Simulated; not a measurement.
# AlCo2Si2 (P-3m1) in the unnamed code: a series of runs

Runs on AlCo2Si2. Level: PBEsol. Tasks: single point.

Everything below comes from runs of the unnamed code. Logs are shortened: lines on timing, memory, paths and dates and some standing lists are left out, and cuts for length are marked.

### Step 1. The structure

The structure is trigonal, space group P-3m1 (No. 164). The conventional cell has a = 3.889 Å, b = 3.889 Å, c = 4.588 Å, α = 90.00°, β = 90.00°, γ = 120.00°. Co (site symmetry 3m) has 5 Si at 2.25 to 2.40 Å and 3 Al at 2.37 Å as nearest neighbours. Around Si (site symmetry 3m) lie 5 Co at 2.25 to 2.40 Å. Al (site symmetry -3m) is surrounded by 6 Co at 2.37 Å.

The cell comes from a database or a generator and needn't be the stable form of this composition.

### Step 2. Single point, PBEsol, collinear spin, ferromagnetic start

The input, input.yaml:

```yaml
crystal:
  lattice:
    - [3.8893973413, 0.0, 0.0]
    - [-1.9446986706, 3.3683169029, 0.0]
    - [0.0, 0.0, 4.58775416]
  atoms:
    - { symbol: Co, position: [0.3333333333, 0.6666666667, 0.83789294], spin: 2.0 }
    - { symbol: Co, position: [0.6666666667, 0.3333333333, 0.16210706], spin: 2.0 }
    - { symbol: Si, position: [0.6666666667, 0.3333333333, 0.65192948] }
    - { symbol: Si, position: [0.3333333333, 0.6666666667, 0.34807052] }
    - { symbol: Al, position: [0.0, 0.0, 0.0] }
hamiltonian:
  xc: pbesol
  pseudopotentials: { kind: paw }
magnetization:
  spin_polarized: true
kpoints:
  mp_grid: { grid: [8, 8, 6] }
scf:
  occupations: { method: fermi_dirac, width: 0.05 }
output:
  forces: true
  stress: true
  eigenvalues: true
```

Potentials or basis: unnamed-code PAW.

Started as:

```bash
> dft run input.yaml --threads 2 --pin off --max-ram 5632MiB --backend cpu --events-out ev --progress --plain --runs-dir out
```

The program printed:

```text
Warning: RAYON_NUM_THREADS=2 ignored (pool sized by the plan → 2); use --threads N
Engine: dft, aarch64-unknown-linux-gnu
Pseudopotentials: kind: paw
Pseudopotential: Co, paw, valence charge 17, recommended cutoff 420 eV (normal), Co.paw
Pseudopotential: Si, paw, valence charge 4, recommended cutoff 420 eV (normal), Si.paw
Pseudopotential: Al, paw, valence charge 3, recommended cutoff 420 eV (normal), Al.paw
Functional definition: PBEsol
  exchange = pbesol_x
  correlation = pbesol_c
Crystal: 5 atoms, lattice volume = 60.103 Å³
Basis set: ecut = 420 eV, 1179 PW (Γ), exchange–correlation on 54×54×64 points (8 copies of the dense FFT grid, shifted against one another)
Bands: 30, of which v1, the nominal top of the filled ones, is band 23 counted from 1 (22 counted from 0)
Symmetry: 12 space group operations
Space group: P-3m1 (ITA 164), of the structure as read, at distance tolerance 3.9e-5 Å
Magnetic group: BNS 164.85 (UNI 1315), of the structure as read, at distance tolerance 3.9e-5 Å
k-points: 50 of 384
Non-local potential: Co, projectors of the file, l = 0: 3, l = 1: 2, l = 2: 3, l = 3: 1
Non-local potential: Si, projectors of the file, l = 0: 2, l = 1: 2, l = 2: 2
Non-local potential: Al, projectors of the file, l = 0: 2, l = 1: 2, l = 2: 1
PAW form: soft (Blöchl's): semilocal exchange-correlation on the pseudo side does not see the compensation charge
PAW frozen core: Co, regenerated for the run's functional, and the local potential with it (the file was generated under x = pbe(κ = 0.804, μ = 0.2195149727645171), c = pbe(β = 0.06672455060314922))
PAW frozen core: Si, regenerated for the run's functional, and the local potential with it (the file was generated under x = pbe(κ = 0.804, μ = 0.2195149727645171), c = pbe(β = 0.06672455060314922))
PAW frozen core: Al, regenerated for the run's functional, and the local potential with it (the file was generated under x = pbe(κ = 0.804, μ = 0.2195149727645171), c = pbe(β = 0.06672455060314922))
PAW one-centre angular grid: Co, 590 points (default); XC on 64 Gauss nodes
PAW one-centre angular grid: Si, 110 points (default); XC on 64 Gauss nodes
PAW one-centre angular grid: Al, 110 points (default); XC on 64 Gauss nodes
Initial density: superposition of atomic densities (chi_scale 0.1, normalization cell)
Starting moments: Σ|m| = 4 μB on 2 of 5 sites
Initial wavefunctions: pseudopotential atomic-orbital guess
Functional: x = pbesol(κ = 0.804, μ = 0.12345679012345678), c = pbesol(β = 0.046)
SCF iter   1: F=—  HF=-11954.603493 eV  |F-HF|=—  |Δ(HF+E_count)|=         —  Δρ=1.78e-1 (↑1.78e-1 ↓1.08e-1)  dr2=3.03e0  dr2_m=1.09e1  M=0.380 μB ∫|m|=0.731 μB  β_m=0.30  ethr=3.10e-3  ⟨swp⟩=7.0  Hψ=13856  notcnv=0
Mixer restart at iter 1: flushing history
preconditioner: auto → Kerker (q_TF=auto, 2.600 Å⁻¹)  [metal: Δε(μ)=0.012 eV  Ē_g=7.732 eV  σ=0.050 eV  W_gap=0.06  n_scr=20 (ndim 8)  ℏωp=25.8 eV  f_vac=0.000  D(μ)=2.38/eV (n_scr^D=20)]
spin=Collinear: Kerker preconditioning applied to the charge; magnetization (m = ρ↑ − ρ↓) channel mixes plain (no charge-response kernel on spin).
SCF iter   2: F=—  HF=-11953.407202 eV  |F-HF|=—  |Δ(HF+E_count)|=    1.20e0  Δρ=1.18e-1 (↑9.69e-2 ↓1.18e-1)  dr2=1.95e0  dr2_m=6.18e0  M=0.252 μB ∫|m|=0.543 μB  β_m=0.61  ethr=3.10e-3  ⟨swp⟩=2.2  Hψ=5482  notcnv=0  defer=205
SCF iter   3: F=—  HF=-11957.193173 eV  |F-HF|=—  |Δ(HF+E_count)|=    3.79e0  Δρ=6.34e-2 (↑6.34e-2 ↓2.51e-2)  dr2=1.07e0  dr2_m=8.67e-1  M=0.060 μB ∫|m|=0.237 μB  β_m=0.70  ethr=3.10e-3  ⟨swp⟩=3.5  Hψ=6293  notcnv=0  defer=205
SCF iter   4: F=—  HF=-11956.743182 eV  |F-HF|=—  |Δ(HF+E_count)|=   4.50e-1  Δρ=1.72e-2 (↑1.72e-2 ↓1.66e-2)  dr2=8.90e-1  dr2_m=7.55e-4  M=-0.004 μB ∫|m|=0.037 μB  β_m=0.72  ethr=2.38e-3  ⟨swp⟩=2.7  Hψ=6210  notcnv=0  defer=202
SCF iter   5: F=—  HF=-11956.580160 eV  |F-HF|=—  |Δ(HF+E_count)|=   1.63e-1  Δρ=1.09e-2 (↑1.09e-2 ↓9.44e-3)  dr2=1.36e-1  dr2_m=3.43e-4  M=0.000 μB ∫|m|=0.013 μB  β_m=0.86  ethr=1.98e-3  ⟨swp⟩=2.0  Hψ=4395  notcnv=0  defer=202
SCF iter   6: F=—  HF=-11956.598827 eV  |F-HF|=—  |Δ(HF+E_count)|=   1.87e-2  Δρ=2.36e-3 (↑2.05e-3 ↓2.36e-3)  dr2=8.70e-3  dr2_m=8.89e-5  M=-0.002 μB ∫|m|=0.003 μB  β_m=0.93  ethr=3.03e-4  ⟨swp⟩=2.6  Hψ=5215  notcnv=0  defer=206
SCF iter   7: F=—  HF=-11956.601218 eV  |F-HF|=—  |Δ(HF+E_count)|=   2.39e-3  Δρ=5.08e-4 (↑4.24e-4 ↓5.08e-4)  dr2=8.27e-4  dr2_m=8.37e-6  M=-0.000 μB ∫|m|=0.001 μB  β_m=0.97  ethr=1.93e-5  ⟨swp⟩=2.2  Hψ=5171  notcnv=0  defer=206
SCF iter   8: F=—  HF=-11956.601284 eV  |F-HF|=—  |Δ(HF+E_count)|=   6.56e-5  Δρ=1.35e-4 (↑1.35e-4 ↓1.28e-4)  dr2=8.58e-5  dr2_m=3.31e-8  M=-0.000 μB ∫|m|=0.000 μB  β_m=0.98  ethr=1.84e-6  ⟨swp⟩=2.0  Hψ=4341  notcnv=0  defer=206
SCF iter   9: F=—  HF=-11956.601281 eV  |F-HF|=—  |Δ(HF+E_count)|=   2.61e-6  Δρ=8.98e-5 (↑8.98e-5 ↓8.45e-5)  dr2=1.77e-5  dr2_m=9.83e-9  M=0.000 μB ∫|m|=0.000 μB  β_m=0.99  ethr=1.91e-7  ⟨swp⟩=2.7  Hψ=4680  notcnv=0  defer=206
SCF iter  10: F=—  HF=-11956.601280 eV  |F-HF|=—  |Δ(HF+E_count)|=   6.97e-7  Δρ=1.21e-5 (↑1.21e-5 ↓1.17e-5)  dr2=2.58e-7  dr2_m=1.31e-10  M=0.000 μB ∫|m|=0.000 μB  β_m=1.00  ethr=3.94e-8  ⟨swp⟩=2.1  Hψ=3708  notcnv=0  defer=206
SCF iter  11: F=—  HF=-11956.601280 eV  |F-HF|=—  |Δ(HF+E_count)|=   4.35e-8  Δρ=7.74e-6 (↑7.74e-6 ↓7.74e-6)  dr2=1.13e-7  dr2_m=4.33e-12  M=-0.000 μB ∫|m|=0.000 μB  β_m=1.00  ethr=5.73e-10  ⟨swp⟩=2.1  Hψ=4391  notcnv=0  defer=206
SCF iter  12: F=—  HF=-11956.601280 eV  |F-HF|=—  |Δ(HF+E_count)|=   3.26e-9  Δρ=4.99e-6 (↑4.99e-6 ↓4.65e-6)  dr2=3.99e-8  dr2_m=1.97e-11  M=0.000 μB ∫|m|=0.000 μB  β_m=0.80  ethr=2.51e-10  ⟨swp⟩=1.0  Hψ=3004  notcnv=0  defer=206
SCF iter  13: F=-11956.601280 eV  HF=-11956.601280 eV  |F-HF|=3.73e-8  |Δ(HF+E_count)|=  4.44e-10  Δρ=4.90e-6 (↑4.81e-6 ↓4.90e-6)  dr2=4.17e-8  dr2_m=2.51e-12  M=0.000 μB ∫|m|=0.000 μB  ethr=8.87e-11  ⟨swp⟩=8.1  Hψ=12655  notcnv=0
SCF 1 converged in 13 iterations: F = -11956.601280 eV  dr2 = 4.17e-8
WARN: the starting moments were not kept: the SCF closed with an absolute magnetisation of 1.5e-6 μB, where they sum to 4 μB in size (2 sites). That is at most 0.1 of that sum. Measured as dr2_m measures the in/out step, that magnetisation stands 7.0e-13 eV from none, at or under the dr2_threshold of 1.0e-7 eV: it is no larger than a step whose dr2_m would equal this threshold. The system may hold no moment; this SCF shows only that its start led to no more than that. To try another start: raise the starting moments (crystal.atoms[].spin, magnetization.per_species, magnetization.initial_magnetization, or on a non-collinear deck that types none of these the spinor_matrix: blocks that start its atoms; where the total moment is fixed, keep their sum and leave initial_magnetization as it is; typed ones take the place of any that the run laid by itself, positive ones on a crystal's lanthanoids without a Hubbard term where scf.initial_density.shell_occupations: [] is typed) or, if the notice of its spin-set hold's release reads "site moments contracting" or "site moments show no strong build", lengthen the hold (scf.mixing.spin_hold: { on: { confirm: 4 } }). Each may lead to a state that holds a moment. A second SCF, from the converged charge density, with the starting moments and any scf.initial_density.shell_occupations laid on it anew, would have followed, and was not run: the deck does not ask for one (magnetization.retry_lost_moments is false, the default). To let it run, set magnetization.retry_lost_moments: true and run the deck again, where that key's refused combinations let it; where memory then withholds it, that run's warning says so.
SCF converged after 13 iterations
Magnetization: 0.0000 μB (22.5000 up, 22.5000 down)
Absolute magnetization: 0.0000 μB (∫|ρ↑−ρ↓|, with the PAW one-centre terms)
Spin contamination: 0.0000 ħ² per cell (⟨S²⟩ above its minimum at these occupations)
Per-site moments (μB) at R_I (Å): [(4.2953762960978595e-7, 0.9269637485692105), (4.2953762977675494e-7, 0.9269637485692103), (-9.43663679440696e-8, 0.9269637485692103), (-9.436636785477895e-8, 0.9269637485692105), (-4.19251423499925e-8, 0.9757670859863464)]
Free energy (F): -11956.601280 eV
Harris-Foulkes:  -11956.601280 eV  (|F-HF|=3.73e-8)
Internal energy: -11956.591715 eV  (E = F + TS)
E sigma→0 (E₀):  -11956.596497 eV
Entropy (-TS):   -0.009566 eV (-1.913 meV/atom)
Fermi energy:    13.859204 eV
--- Per-component energies (eV) ---
  E_band       = -557.352276
  E_kinetic    = 1035.106177
  E_local      = -8097.457877  (includes V_loc(G=0)·N_el)
  E_nonlocal   = 973.449165
  E_hartree    = 3534.081285
  E_xc         = -472.659315
  E_vxc        = -543.080772  (∫ρ·V_xc dr)
  E_paw        = -4423.183186  (= ΣΔE_a)
  E_vpaw       = -993.507394  (= ΣTr[D̂ρ^β])
  E_aug_tail   = 0.000132  (compensation charges beyond the density's cutoff)
  E_ewald      = -4506.387194
  E_core_change = 0.459099  (= ΣΔE_core)
  E_smearing   = -0.009566  (= −TS)
  E_closure    = -0.000000  (closes the sum)
  Σ components = -11956.601280   (vs F -11956.601280, Δ=0.00e0)
--- Forces (eV/Å), atoms counted from 1 ---
  atom   1  Co     0.00000000    -0.00000000     0.03366043
  atom   2  Co    -0.00000000     0.00000000    -0.03366043
  atom   3  Si     0.00000000    -0.00000000     0.01635990
  atom   4  Si    -0.00000000     0.00000000    -0.01635990
  atom   5  Al    -0.00000000     0.00000000     0.00000000
  max |Σ_I F_I| component: 3.70e-17 eV/Å
--- Stress (GPa, compression-positive) ---
        0.270087      -0.000000      -0.000000
       -0.000000       0.270087       0.000000
       -0.000000       0.000000       0.062290
  P = ⅓ Tr σ = 0.2008 GPa (2.008 kbar)
--- Band table (eV; the first three rows and the last of 100) ---
  k-point 0 ↑: bands = ["-80.5813", "-80.5708", "-44.1491", "-44.1188", "-44.0124", "-44.0124", "-43.9766", "-43.9766", "1.0501", "6.5675", "7.6403", "9.9729", "9.9729", "10.5836", "10.5836", "11.2859", "11.2859", "12.2406", "12.6445", "12.6445", "12.7183", "14.5429", "14.5429", "16.7857", "17.0770", "17.0770", "17.6247", "19.4390", "19.4624", "19.4624"]
  k-point 1 ↑: bands = ["-80.5813", "-80.5709", "-44.1490", "-44.1192", "-44.0124", "-44.0124", "-43.9767", "-43.9767", "1.2463", "5.5319", "8.3689", "9.8323", "9.8323", "10.5834", "10.5834", "11.4760", "11.4760", "12.0160", "12.7014", "12.7014", "13.6509", "14.6608", "14.6608", "16.2766", "17.1106", "17.1106", "17.7270", "18.6905", "18.6905", "19.4779"]
  k-point 2 ↑: bands = ["-80.5813", "-80.5708", "-44.1487", "-44.1200", "-44.0123", "-44.0123", "-43.9767", "-43.9767", "1.8188", "4.1160", "9.0573", "9.6341", "9.6341", "10.5312", "10.5312", "11.8874", "11.9136", "11.9136", "12.6893", "12.6893", "15.0960", "15.0960", "15.4765", "15.6066", "17.1477", "17.1477", "17.5210", "17.5210", "17.7076", "19.0026"]
  k-point 49 ↓: bands = ["-80.5767", "-80.5752", "-44.1396", "-44.1360", "-44.0186", "-43.9952", "-43.9885", "-43.9719", "5.1010", "5.5279", "7.0697", "7.1049", "8.1776", "8.1988", "10.8591", "11.1259", "11.5820", "12.1719", "12.3242", "12.5531", "12.6743", "12.9249", "13.0678", "14.4257", "18.2464", "19.3381", "19.8691", "20.8824", "20.9238", "21.4896"]
```

Run time: 8.5 s. Hardware: 2 threads of Arm Neoverse V1, shared host; peak memory 0.46 GiB.

Results:

| Item | Value |
| --- | --- |
| Free energy | -11956.6013 eV |
| Pressure | 0.2 GPa |
| Largest force | 0.034 eV/Å |
| Band gap on the k mesh | none (metal or under the smearing width) |
| Net moment | 0.00 μB per cell |
| Absolute moment | 0.00 μB per cell |

Forces in eV/Å, atoms in the order of the input:
```
Co   0.000  0.000  0.034
Co   0.000  0.000 -0.034
Si   0.000  0.000  0.016
Si   0.000  0.000 -0.016
Al   0.000  0.000  0.000
```

Levels at points of the mesh, in eV from the Fermi level:
Spin up:
| k point | band 19 | band 20 | band 21 | band 22 | band 23 | band 24 | band 25 | band 26 | band 27 | band 28 |
| --- | --- | --- | --- | --- | --- | --- | --- | --- | --- | --- |
| (0.00, 0.00, 0.00) | -1.21 | -1.21 | -1.14 | 0.68 | 0.68 | 2.93 | 3.22 | 3.22 | 3.77 | 5.58 |
| (0.00, 0.00, -0.50) | -1.35 | -1.35 | 1.35 | 1.76 | 1.76 | 2.72 | 2.72 | 3.51 | 3.51 | 3.56 |
| (0.00, -0.50, 0.00) | -1.97 | -1.49 | -1.45 | -1.25 | -0.92 | 1.60 | 1.81 | 2.79 | 3.49 | 5.58 |
| (0.00, -0.50, -0.50) | -1.71 | -1.41 | -1.24 | -0.54 | -0.54 | 1.26 | 1.56 | 3.58 | 6.38 | 6.79 |
Spin down:
| k point | band 21 | band 22 | band 23 | band 24 | band 25 | band 26 |
| --- | --- | --- | --- | --- | --- | --- |
| (0.00, 0.00, 0.00) | -1.14 | 0.68 | 0.68 | 2.93 | 3.22 | 3.22 |
| (0.00, 0.00, -0.50) | 1.35 | 1.76 | 1.76 | 2.72 | 2.72 | 3.51 |
| (0.00, -0.50, 0.00) | -1.45 | -1.25 | -0.92 | 1.60 | 1.81 | 2.79 |
| (0.00, -0.50, -0.50) | -1.24 | -0.54 | -0.54 | 1.26 | 1.56 | 3.58 |

Caveat: the starting moments collapsed, and a magnetic state may lie lower; the PAW data sets come from PBE, with cores solved anew for the run's functional, which leaves a small shift of forces and pressure; the starting moments weren't kept.

### Step 3. Single point, PBEsol, collinear spin, ferromagnetic start

Edit input.yaml of step 2 so:

```diff
@@ -13,3 +13,3 @@
   xc: pbesol
-  pseudopotentials: { kind: paw }
+  pseudopotentials: { kind: paw, source: jth, xc_functional: pbe }
 magnetization:
```

Potentials or basis: JTH PAW.

Started as:

```bash
> dft run input.yaml --threads 2 --pin off --max-ram 5632MiB --backend cpu --events-out ev --progress --plain --runs-dir out
```

The program printed:

```text
Warning: the checks of this Co dataset prove no rule for summing its radial tables, as where they were carried onto another mesh than they were made on, and Gregory's rule is taken, under which a leading mesh point left out moves its sums only by what lay on the interval it spanned. That does not make them correct, and they differ from Quantum ESPRESSO's on this file; a re-export a fraction of a mesh step off can move them. hamiltonian.pseudopotentials.radial_quadrature: simpson_from_first_knot sums it by `pw.x`'s rule; on a PAW file no value gives `pw.x`'s numbers. What more to know: hamiltonian.pseudopotentials.radial_quadrature, in the input reference
Warning: the checks of this Si dataset prove no rule for summing its radial tables, as where they were carried onto another mesh than they were made on, and Gregory's rule is taken, under which a leading mesh point left out moves its sums only by what lay on the interval it spanned. That does not make them correct, and they differ from Quantum ESPRESSO's on this file; a re-export a fraction of a mesh step off can move them. hamiltonian.pseudopotentials.radial_quadrature: simpson_from_first_knot sums it by `pw.x`'s rule; on a PAW file no value gives `pw.x`'s numbers. What more to know: hamiltonian.pseudopotentials.radial_quadrature, in the input reference
Warning: the checks of this Al dataset prove no rule for summing its radial tables, as where they were carried onto another mesh than they were made on, and Gregory's rule is taken, under which a leading mesh point left out moves its sums only by what lay on the interval it spanned. That does not make them correct, and they differ from Quantum ESPRESSO's on this file; a re-export a fraction of a mesh step off can move them. hamiltonian.pseudopotentials.radial_quadrature: simpson_from_first_knot sums it by `pw.x`'s rule; on a PAW file no value gives `pw.x`'s numbers. What more to know: hamiltonian.pseudopotentials.radial_quadrature, in the input reference
Warning: RAYON_NUM_THREADS=2 ignored (pool sized by the plan → 2); use --threads N
[... 2 set-up lines as earlier in the session ...]
[... 78 lines left out ...]
  max |Σ_I F_I| component: 1.85e-17 eV/Å
--- Stress (GPa, compression-positive) ---
        0.472336      -0.000000      -0.000000
       -0.000000       0.472336       0.000000
       -0.000000       0.000000       0.208432
  P = ⅓ Tr σ = 0.3844 GPa (3.844 kbar)
--- Band table (eV; the first three rows and the last of 100) ---
  k-point 0 ↑: bands = ["-80.1895", "-80.1790", "-43.7561", "-43.7259", "-43.6195", "-43.6195", "-43.5841", "-43.5841", "1.4481", "6.9674", "8.0460", "10.3873", "10.3873", "10.9952", "10.9952", "11.7020", "11.7020", "12.6608", "13.0606", "13.0606", "13.1346", "14.9517", "14.9517", "17.1798", "17.4912", "17.4912", "18.0124", "19.8390", "19.8686", "19.8686"]
  k-point 1 ↑: bands = ["-80.1895", "-80.1790", "-43.7560", "-43.7263", "-43.6195", "-43.6195", "-43.5841", "-43.5841", "1.6442", "5.9320", "8.7759", "10.2453", "10.2453", "10.9974", "10.9974", "11.8912", "11.8912", "12.4322", "13.1172", "13.1172", "14.0708", "15.0703", "15.0703", "16.6659", "17.5273", "17.5273", "18.1228", "19.1063", "19.1063", "19.8760"]
  k-point 2 ↑: bands = ["-80.1894", "-80.1790", "-43.7556", "-43.7270", "-43.6194", "-43.6194", "-43.5842", "-43.5842", "2.2164", "4.5162", "9.4672", "10.0459", "10.0459", "10.9469", "10.9469", "12.3005", "12.3285", "12.3285", "13.1043", "13.1043", "15.5062", "15.5062", "15.8842", "16.0111", "17.5826", "17.5826", "17.9282", "17.9282", "18.1107", "19.4214"]
  k-point 49 ↓: bands = ["-80.1849", "-80.1835", "-43.7465", "-43.7429", "-43.6259", "-43.6025", "-43.5959", "-43.5793", "5.4970", "5.9252", "7.4732", "7.5121", "8.5861", "8.6003", "11.2743", "11.5407", "11.9982", "12.5877", "12.7385", "12.9667", "13.0881", "13.3377", "13.4808", "14.8317", "18.6569", "19.7551", "20.3074", "21.2870", "21.3616", "21.9721"]
```

Run time: 34 s. Hardware: 2 threads of Arm Neoverse V1, shared host; peak memory 1.1 GiB.

What came out:

| Property | Result |
| --- | --- |
| Free energy | -11955.3115 eV |
| Pressure | 0.4 GPa |
| Largest force | 0.024 eV/Å |
| Band gap on the k mesh | none (metal or under the smearing width) |
| Net moment | 0.00 μB per cell |
| Absolute moment | 0.00 μB per cell |

Forces in eV/Å, atoms in the order of the input:
```
Co   0.000  0.000  0.024
Co   0.000  0.000 -0.024
Si   0.000  0.000  0.019
Si   0.000  0.000 -0.019
Al   0.000  0.000  0.000
```

Levels at points of the mesh, in eV from the Fermi level:
Spin up:
| k point | band 19 | band 20 | band 21 | band 22 | band 23 | band 24 | band 25 | band 26 | band 27 | band 28 |
| --- | --- | --- | --- | --- | --- | --- | --- | --- | --- | --- |
| (0.00, 0.00, 0.00) | -1.21 | -1.21 | -1.14 | 0.68 | 0.68 | 2.91 | 3.22 | 3.22 | 3.74 | 5.57 |
| (0.00, 0.00, -0.50) | -1.35 | -1.35 | 1.33 | 1.75 | 1.75 | 2.74 | 2.74 | 3.52 | 3.52 | 3.59 |
| (0.00, -0.50, 0.00) | -1.97 | -1.48 | -1.44 | -1.25 | -0.92 | 1.60 | 1.79 | 2.80 | 3.49 | 5.60 |
| (0.00, -0.50, -0.50) | -1.71 | -1.40 | -1.23 | -0.54 | -0.54 | 1.25 | 1.56 | 3.57 | 6.40 | 6.85 |
Spin down:
```csv
k point,band 21,band 22,band 23,band 24,band 25,band 26
"(0.00, 0.00, 0.00)",-1.14,0.68,0.68,2.91,3.22,3.22
"(0.00, 0.00, -0.50)",1.33,1.75,1.75,2.74,2.74,3.52
"(0.00, -0.50, 0.00)",-1.44,-1.25,-0.92,1.60,1.79,2.80
"(0.00, -0.50, -0.50)",-1.23,-0.54,-0.54,1.25,1.56,3.57
```

Caveat: the starting moments collapsed, and a magnetic state may lie lower; the starting moments weren't kept.

[end of part 1 of 2]
